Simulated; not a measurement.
# ZrC: response to strain

ZrC is deformed so: zz strain of -3 %. What stress and forces result, by LAPW, PAW and all-electron datasets made for the crystal?

Program: an electronic-structure code. Level of theory: DFT PBE, scalar-relativistic. These are calculated values, not measurements.

## (1) The starting structure

Symmetry: Fm-3m, No. 225, cubic system. The conventional cell has a = 4.700 Å, b = 4.700 Å, c = 4.700 Å, α = 90.00°, β = 90.00°, γ = 90.00°. Zr (site symmetry m-3m) has 6 C at 2.35 Å as nearest neighbours. C (site symmetry m-3m) is surrounded by 6 Zr at 2.35 Å.

Coordinates:

```xyz
2
Lattice="0.0000 2.3502 2.3502 2.3502 0.0000 2.3502 2.3502 2.3502 0.0000" Properties=species:S:1:pos:R:3 pbc="T T T"
Zr    2.3502    2.3502    2.3502
C     0.0000    0.0000    0.0000
```

Atoms are numbered in the order of the input: Zr1, C2.

## (2) The deformed structure

Space group Fm-3m before, I4/mmm after.

## (3) LAPW, all electrons

File input.yaml:

```yaml
crystal:
  lattice:
    - [0.0, 2.35021, 2.2797037]
    - [2.35021, 0.0, 2.2797037]
    - [2.35021, 2.35021, 0.0]
  atoms:
    - { symbol: Zr, position: [0.5, 0.5, 0.5] }
    - { symbol: C, position: [0.0, 0.0, 0.0] }
kpoints:
  mp_grid: { grid: [15, 15, 15] }
  band_path:
    path:
      - [0.0, 0.0, 0.0]
      - [0.0, 0.5, 0.5]
      - [0.25, 0.75, 0.5]
      - [0.0, 0.5, 0.0]
      - [0.0, 0.0, 0.0]
      - [0.5, 0.5, 0.0]
      - [0.3828515251, 0.6171484749, 0.0]
      - [-0.3828515251, 0.3828515251, 0.0]
      - [0.0, 0.0, 0.0]
    npoints: 5
scf:
  occupations: { method: fermi_dirac, width: 0.05 }
hamiltonian:
  xc: pbe
  pseudopotentials: { kind: all_electron, lapw: { basis_error: 0.00025 } }
output:
  forces: true
  stress: true
  eigenvalues: true
```

Run with:

```console
$ dft run input.yaml --threads 1 --pin off --max-ram 3072MiB --backend cpu --events-out ev --progress --plain --runs-dir out
```

The program printed, cut to the lines that bear on the results:

```text
LAPW: plane waves up to 9.099 Å⁻¹, error target 2.5e-4 eV per atom; small_component_spin mean_spin; C in spheres of 1.022 Å, 6 of its electrons in bands, Dirac shells []; Zr in spheres of 1.257 Å, 30 of its electrons in bands, Dirac shells []
[...]
Pseudopotentials: kind: all_electron
Pseudopotential: Zr, LAPW, valence charge 30, Koelling and Harmon's equation, gaussian nucleus
Pseudopotential: C, LAPW, valence charge 6, Koelling and Harmon's equation, gaussian nucleus
Functional definition: PBE
[...]
Crystal: 2 atoms, lattice volume = 25.184 Å³
Basis set: ecut = 315.4336703470095 eV, 331 PW (Γ), exchange–correlation at level 2
Bands: 22, of which v1, the nominal top of the filled ones, is band 18 counted from 1 (17 counted from 0)
Symmetry: 16 space group operations
Space group: I4/mmm (ITA 139), of the structure as read, at distance tolerance 2.9e-5 Å
k-points: 288 of 3375
[...]
SCF iter   1: F=—  HF=-98967.524951 eV  |F-HF|=—  |Δ(HF+E_count)|=         —  Δρ=1.26e-1  dr2=5.70e0  ethr=1.58e-2  ⟨swp⟩=2.0  Hψ=42525  notcnv=0
[...]
the basis was enlarged: its passes take 301.1 KiB over the memory plan, 1 of 1 planned eigensolver slots
[...]
SCF iter  10: F=-98965.650267 eV  HF=-98965.650267 eV  |F-HF|=3.64e-10  |Δ(HF+E_count)|=   3.37e-8  Δρ=3.25e-6  dr2=2.62e-9  ethr=3.83e-10  ⟨swp⟩=2.1  Hψ=19563  notcnv=0
[...]
NSCF: frozen V_eff on 41 k-points
SCF converged after 10 iterations
Free energy (F): -98965.650267 eV
[...]
E sigma→0 (E₀):  -98965.649114 eV
Entropy (-TS):   -0.002305 eV (-1.152 meV/atom)
Fermi energy:    17.095680 eV
[...]
--- Forces (eV/Å), atoms counted from 1 ---
  atom   1  Zr     0.00000000     0.00000000     0.00000000
  atom   2  C     -0.00000000     0.00000000    -0.00000000
[...]
--- Stress (GPa, compression-positive) ---
        4.626501       0.000000       0.000000
        0.000000       4.626501       0.000000
        0.000000       0.000000      17.794866
  P = ⅓ Tr σ = 9.0160 GPa (90.160 kbar)
--- Band table (eV; the first three rows and the last of 288) ---
  k-point 0: bands = ["-380.6471", "-293.5330", "-293.5330", "-293.5194", "-247.4220", "-150.7008", "-150.6907", "-150.6907", "-150.6886", "-150.6752", "-30.8890", "-8.5871", "-8.5871", "-8.5744", "5.6729", "17.9706", "17.9706", "18.0933", "18.0933", "18.1511", "18.4042", "19.8094"]
[...]
```

It took 30 s on 1 thread of Intel Xeon 6975P-C (Granite Rapids), shared host; peak memory 0.79 GiB.

Result: pressure 9.02 GPa; no gap.

## (4) PAW with frozen cores

File input.yaml:

```yaml
crystal:
  lattice:
    - [0.0, 2.35021, 2.2797037]
    - [2.35021, 0.0, 2.2797037]
    - [2.35021, 2.35021, 0.0]
  atoms:
    - { symbol: Zr, position: [0.5, 0.5, 0.5] }
    - { symbol: C, position: [0.0, 0.0, 0.0] }
kpoints:
  mp_grid: { grid: [15, 15, 15] }
scf:
  occupations: { method: fermi_dirac, width: 0.05 }
hamiltonian:
  xc: pbe
  pseudopotentials: { kind: paw }
output:
  forces: true
  stress: true
  eigenvalues: true
  efg: { contact_densities: true }
```

Run with:

```console
$ dft run input.yaml --threads 1 --pin off --max-ram 3072MiB --backend cpu --events-out ev --progress --plain --runs-dir out
```

The program printed, cut to the lines that bear on the results:

```text
Zr: output.efg is read without spin–orbit coupling, which moves field gradients at and beside such atoms by some per cent and up to a factor of two; PAW files take it under magnetization.noncollinear and magnetization.spin_orbit
[...]
Pseudopotentials: kind: paw
Pseudopotential: Zr, paw, valence charge 12, recommended cutoff 420 eV (normal)
Pseudopotential: C, paw, valence charge 4, recommended cutoff 420 eV (normal)
[... 1 set-up line as earlier in the session ...]
[...]
Crystal: 2 atoms, lattice volume = 25.184 Å³
Basis set: ecut = 420 eV, 515 PW (Γ), exchange–correlation on 48×48×48 points (8 copies of the dense FFT grid, shifted against one another)
Bands: 12, of which v1, the nominal top of the filled ones, is band 8 counted from 1 (7 counted from 0)
[... 2 set-up lines as earlier in the session ...]
k-points: 288 of 3375
[...]
Fermi energy:    15.392498 eV
[...]
--- Forces (eV/Å), atoms counted from 1 ---
  atom   1  Zr     0.00000000    -0.00000000     0.00000000
  atom   2  C      0.00000000     0.00000000    -0.00000000
[...]
--- Stress (GPa, compression-positive) ---
        4.563514       0.000000       0.000000
        0.000000       4.563514       0.000000
        0.000000       0.000000      17.739158
  P = ⅓ Tr σ = 8.9554 GPa (89.554 kbar)
--- PAW observables at the nuclei: V_zz in 10²¹ V/m², potentials from the cell's mean, atoms counted from 1 ---
  atom   1  Zr V_zz =    -4.609566   η = 0.0000   by run symmetry: allowed
            electrostatic potential = -5930.711525 V   contact ρ = 490520.513779 e/Å³
  atom   2  C  V_zz =    -0.307992   η = 0.0000   by run symmetry: allowed
            electrostatic potential = -424.302318 V   contact ρ = 869.838786 e/Å³
--- Band table (eV; the first three rows and the last of 288) ---
  k-point 0: bands = ["-32.5924", "-10.2900", "-10.2900", "-10.2771", "3.9690", "16.2673", "16.2673", "16.3906", "16.3906", "16.4472", "16.7014", "18.1071"]
[...]
```

Wall time 3.5 s (1 thread of Intel Xeon 6975P-C (Granite Rapids), shared host); peak memory 0.46 GiB.

Read from it: pressure 8.96 GPa; no gap; Vzz Zr1 -4.61 (η = 0.00), C2 -0.31 (η = 0.00) (10²¹ V/m²).

## (5) Datasets made for this crystal

input.yaml, as its differences from that of step 4:

```diff
@@ -14,3 +14,3 @@
   xc: pbe
-  pseudopotentials: { kind: paw }
+  pseudopotentials: { kind: all_electron, datasets: crystal }
 output:
```

Run with:

```console
$ dft run input.yaml --threads 1 --pin off --max-ram 3072MiB --backend cpu --events-out ev --progress --plain --runs-dir out
```

The program printed, cut to the lines that bear on the results:

```text
[...]
Zr: output.efg is read without spin–orbit coupling, which moves field gradients at and beside such atoms by some per cent and up to a factor of two; PAW files take it under magnetization.noncollinear and magnetization.spin_orbit
[...]
[... 1 set-up line as earlier in the session ...]
Pseudopotential: Zr, paw, valence charge 12, recommended cutoff 300 eV (normal), Koelling and Harmon's equation, gaussian nucleus
Pseudopotential: C, paw, valence charge 4, recommended cutoff 300 eV (normal), Koelling and Harmon's equation, gaussian nucleus
[... 1 set-up line as earlier in the session ...]
[...]
Crystal: 2 atoms, lattice volume = 25.184 Å³
Basis set: ecut = 300 eV, 299 PW (Γ), exchange–correlation on 40×40×40 points (8 copies of the dense FFT grid, shifted against one another)
Bands: 12, of which v1, the nominal top of the filled ones, is band 8 counted from 1 (7 counted from 0)
[... 1 set-up line as earlier in the session ...]
[...]
--- Forces (eV/Å), atoms counted from 1 ---
  atom   1  Zr     0.00000000     0.00000000     0.00000000
  atom   2  C      0.00000000     0.00000000     0.00000000
[...]
--- Stress (GPa, compression-positive) ---
        4.627207       0.000000       0.000000
        0.000000       4.627207       0.000000
        0.000000       0.000000      17.796240
  P = ⅓ Tr σ = 9.0169 GPa (90.169 kbar)
--- PAW observables at the nuclei: V_zz in 10²¹ V/m², potentials from the cell's mean, atoms counted from 1 ---
  atom   1  Zr V_zz =    -4.611348   η = -0.0000   by run symmetry: allowed
            electrostatic potential = -5930.645210 V   contact ρ = 490587.356251 e/Å³
  atom   2  C  V_zz =    -0.307845   η = 0.0000   by run symmetry: allowed
            electrostatic potential = -424.329079 V   contact ρ = 869.987298 e/Å³
--- Band table (eV; the first three rows and the last of 288) ---
  k-point 0: bands = ["-30.8889", "-8.5871", "-8.5871", "-8.5744", "5.6729", "17.9706", "17.9706", "18.0933", "18.0933", "18.1510"]
[...]
```

Wall time 15 s (1 thread of Intel Xeon 6975P-C (Granite Rapids), shared host); peak memory 0.61 GiB.

This run gives: pressure 9.02 GPa; no gap; Vzz Zr1 -4.61 (η = 0.00), C2 -0.31 (η = 0.00) (10²¹ V/m²).

## (6) Stress and forces compared

Stress (GPa, compression positive):

```tsv
method	xx	yy	zz	yz	xz	xy
LAPW	4.63	4.63	17.79	0.00	0.00	0.00
PAW	4.56	4.56	17.74	0.00	0.00	0.00
crystal datasets	4.63	4.63	17.80	0.00	0.00	0.00
```

```
          method  pressure (GPa)  Vzz Zr1 (10²¹ V/m²)  Vzz C2 (10²¹ V/m²)  SCF cycles, all passes
            LAPW            9.02                    –                   –                      10
             PAW            8.96                -4.61               -0.31                       6
crystal datasets            9.02                -4.61               -0.31                       8
```

## (7) What came out

| quantity | value |
| --- | --- |
| pressure | LAPW 9.02, PAW 8.96, crystal datasets 9.02 GPa |
| largest shear or deviatoric stress (LAPW) | 8.78 GPa |

What this shows: The largest part of the stress beyond the pressure is 8.78 GPa in size, in the zz component; the atoms are carried along and not relaxed. No run of the undeformed cell stands beside it, so the pressure holds what the given cell had before the change. PAW: stress within 0.06 GPa of LAPW. Crystal datasets: stress within 0.01 GPa of LAPW.
